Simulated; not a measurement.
# Zn2SeS: the cost of one run

Program: an electronic-structure code. Level of theory: DFT PBE, scalar-relativistic, plane waves, PAW. These are calculated values, not measurements.

2 further runs of the same task are left out: 2 set aside as unsound or not needed.

**1. The system as given**

The structure is tetragonal, space group P-4m2 (No. 115). The conventional cell has a = 3.950 Å, b = 3.950 Å, c = 5.587 Å, α = 90.00°, β = 90.00°, γ = 90.00°. Zn (site symmetry 2mm) is surrounded by 2 S at 2.38 Å and 2 Se at 2.46 Å. Around Se (site symmetry -4m2) lie 4 Zn at 2.46 Å. S (site symmetry -4m2) is surrounded by 4 Zn at 2.38 Å.

As a file:

```cif
data_structure
_symmetry_space_group_name_H-M 'P-4m2'
_symmetry_Int_Tables_number 115
_cell_length_a 3.9503
_cell_length_b 3.9503
_cell_length_c 5.5867
_cell_angle_alpha 90.000
_cell_angle_beta 90.000
_cell_angle_gamma 90.000
_cell_volume 87.18
loop_
_atom_site_label
_atom_site_type_symbol
_atom_site_symmetry_multiplicity
_atom_site_Wyckoff_symbol
_atom_site_fract_x
_atom_site_fract_y
_atom_site_fract_z
_atom_site_occupancy
Zn1 Zn 2 g 0.50000 0.00000 0.76307 1
Se1 Se 1 d 0.00000 0.00000 0.50000 1
S1 S 1 b 0.50000 0.50000 0.00000 1
```

It goes back to an entry of the Materials Project, which need not be the stable form.

This cell was relaxed beforehand with the same method: volume 21.79 Å³/atom, gap on the mesh 1.48 eV.

The host's static dielectric tensor, from an earlier linear-response run, has a mean of 10.11.

**2. Reference: the perfect crystal in the supercell**

File input.yaml:

```yaml
crystal:
  lattice:
    - [7.9005679078, -7.9005679078, 0.0]
    - [7.9005679078, 7.9005679078, 0.0]
    - [0.0, 0.0, 11.1733395738]
  atoms:
    - { symbol: Zn, position: [0.125, 0.125, 0.3815335768] }
    - { symbol: Zn, position: [0.125, 0.125, 0.8815335768] }
    - { symbol: Zn, position: [0.625, 0.125, 0.3815335768] }
    - { symbol: Zn, position: [0.625, 0.125, 0.8815335768] }
    - { symbol: Zn, position: [0.375, 0.375, 0.3815335768] }
    - { symbol: Zn, position: [0.375, 0.375, 0.8815335768] }
    - { symbol: Zn, position: [0.125, 0.625, 0.3815335768] }
    - { symbol: Zn, position: [0.125, 0.625, 0.8815335768] }
    - { symbol: Zn, position: [0.875, 0.375, 0.3815335768] }
    - { symbol: Zn, position: [0.875, 0.375, 0.8815335768] }
    - { symbol: Zn, position: [0.625, 0.625, 0.3815335768] }
    - { symbol: Zn, position: [0.625, 0.625, 0.8815335768] }
    - { symbol: Zn, position: [0.375, 0.875, 0.3815335768] }
    - { symbol: Zn, position: [0.375, 0.875, 0.8815335768] }
    - { symbol: Zn, position: [0.875, 0.875, 0.3815335768] }
    - { symbol: Zn, position: [0.875, 0.875, 0.8815335768] }
    - { symbol: Zn, position: [0.125, 0.375, 0.1184664232] }
    - { symbol: Zn, position: [0.125, 0.375, 0.6184664232] }
    - { symbol: Zn, position: [0.625, 0.375, 0.1184664232] }
    - { symbol: Zn, position: [0.625, 0.375, 0.6184664232] }
    - { symbol: Zn, position: [0.375, 0.625, 0.1184664232] }
    - { symbol: Zn, position: [0.375, 0.625, 0.6184664232] }
    - { symbol: Zn, position: [0.125, 0.875, 0.1184664232] }
    - { symbol: Zn, position: [0.125, 0.875, 0.6184664232] }
    - { symbol: Zn, position: [0.875, 0.625, 0.1184664232] }
    - { symbol: Zn, position: [0.875, 0.625, 0.6184664232] }
    - { symbol: Zn, position: [0.625, 0.875, 0.1184664232] }
    - { symbol: Zn, position: [0.625, 0.875, 0.6184664232] }
    - { symbol: Zn, position: [0.375, 0.125, 0.1184664232] }
    - { symbol: Zn, position: [0.375, 0.125, 0.6184664232] }
    - { symbol: Zn, position: [0.875, 0.125, 0.1184664232] }
    - { symbol: Zn, position: [0.875, 0.125, 0.6184664232] }
    - { symbol: Se, position: [0.0, 0.0, 0.25] }
    - { symbol: Se, position: [0.0, 0.0, 0.75] }
    - { symbol: Se, position: [0.5, 0.0, 0.25] }
    - { symbol: Se, position: [0.5, 0.0, 0.75] }
    - { symbol: Se, position: [0.25, 0.25, 0.25] }
    - { symbol: Se, position: [0.25, 0.25, 0.75] }
    - { symbol: Se, position: [0.0, 0.5, 0.25] }
    - { symbol: Se, position: [0.0, 0.5, 0.75] }
    - { symbol: Se, position: [0.75, 0.25, 0.25] }
    - { symbol: Se, position: [0.75, 0.25, 0.75] }
    - { symbol: Se, position: [0.5, 0.5, 0.25] }
    - { symbol: Se, position: [0.5, 0.5, 0.75] }
    - { symbol: Se, position: [0.25, 0.75, 0.25] }
    - { symbol: Se, position: [0.25, 0.75, 0.75] }
    - { symbol: Se, position: [0.75, 0.75, 0.25] }
    - { symbol: Se, position: [0.75, 0.75, 0.75] }
    - { symbol: S, position: [0.0, 0.25, 0.5] }
    - { symbol: S, position: [0.0, 0.25, 0.0] }
    - { symbol: S, position: [0.5, 0.25, 0.5] }
    - { symbol: S, position: [0.5, 0.25, 0.0] }
    - { symbol: S, position: [0.25, 0.5, 0.5] }
    - { symbol: S, position: [0.25, 0.5, 0.0] }
    - { symbol: S, position: [0.0, 0.75, 0.5] }
    - { symbol: S, position: [0.0, 0.75, 0.0] }
    - { symbol: S, position: [0.75, 0.5, 0.5] }
    - { symbol: S, position: [0.75, 0.5, 0.0] }
    - { symbol: S, position: [0.5, 0.75, 0.5] }
    - { symbol: S, position: [0.5, 0.75, 0.0] }
    - { symbol: S, position: [0.25, 0.0, 0.5] }
    - { symbol: S, position: [0.25, 0.0, 0.0] }
    - { symbol: S, position: [0.75, 0.0, 0.5] }
    - { symbol: S, position: [0.75, 0.0, 0.0] }
basis:
  ecutwfc: 420
  xc_grid: 2
kpoints:
  mp_grid: { grid: [1, 1, 1], shift: [0.0, 0.0, 0.0] }
hamiltonian:
  xc: pbe
scf:
  occupations: { method: gaussian, width: 0.01 }
output:
  forces: true
  stress: true
  eigenvalues: true
```

On the command line:

```console
dft run input.yaml --threads 4 --pin off --max-ram 8192MiB --backend cpu --events-out ev --progress --plain --runs-dir out
```

What time and memory should one allow on 4 threads of Intel Xeon 6975P-C (Granite Rapids), shared host?

About 13 s, with a peak of 2 GiB.
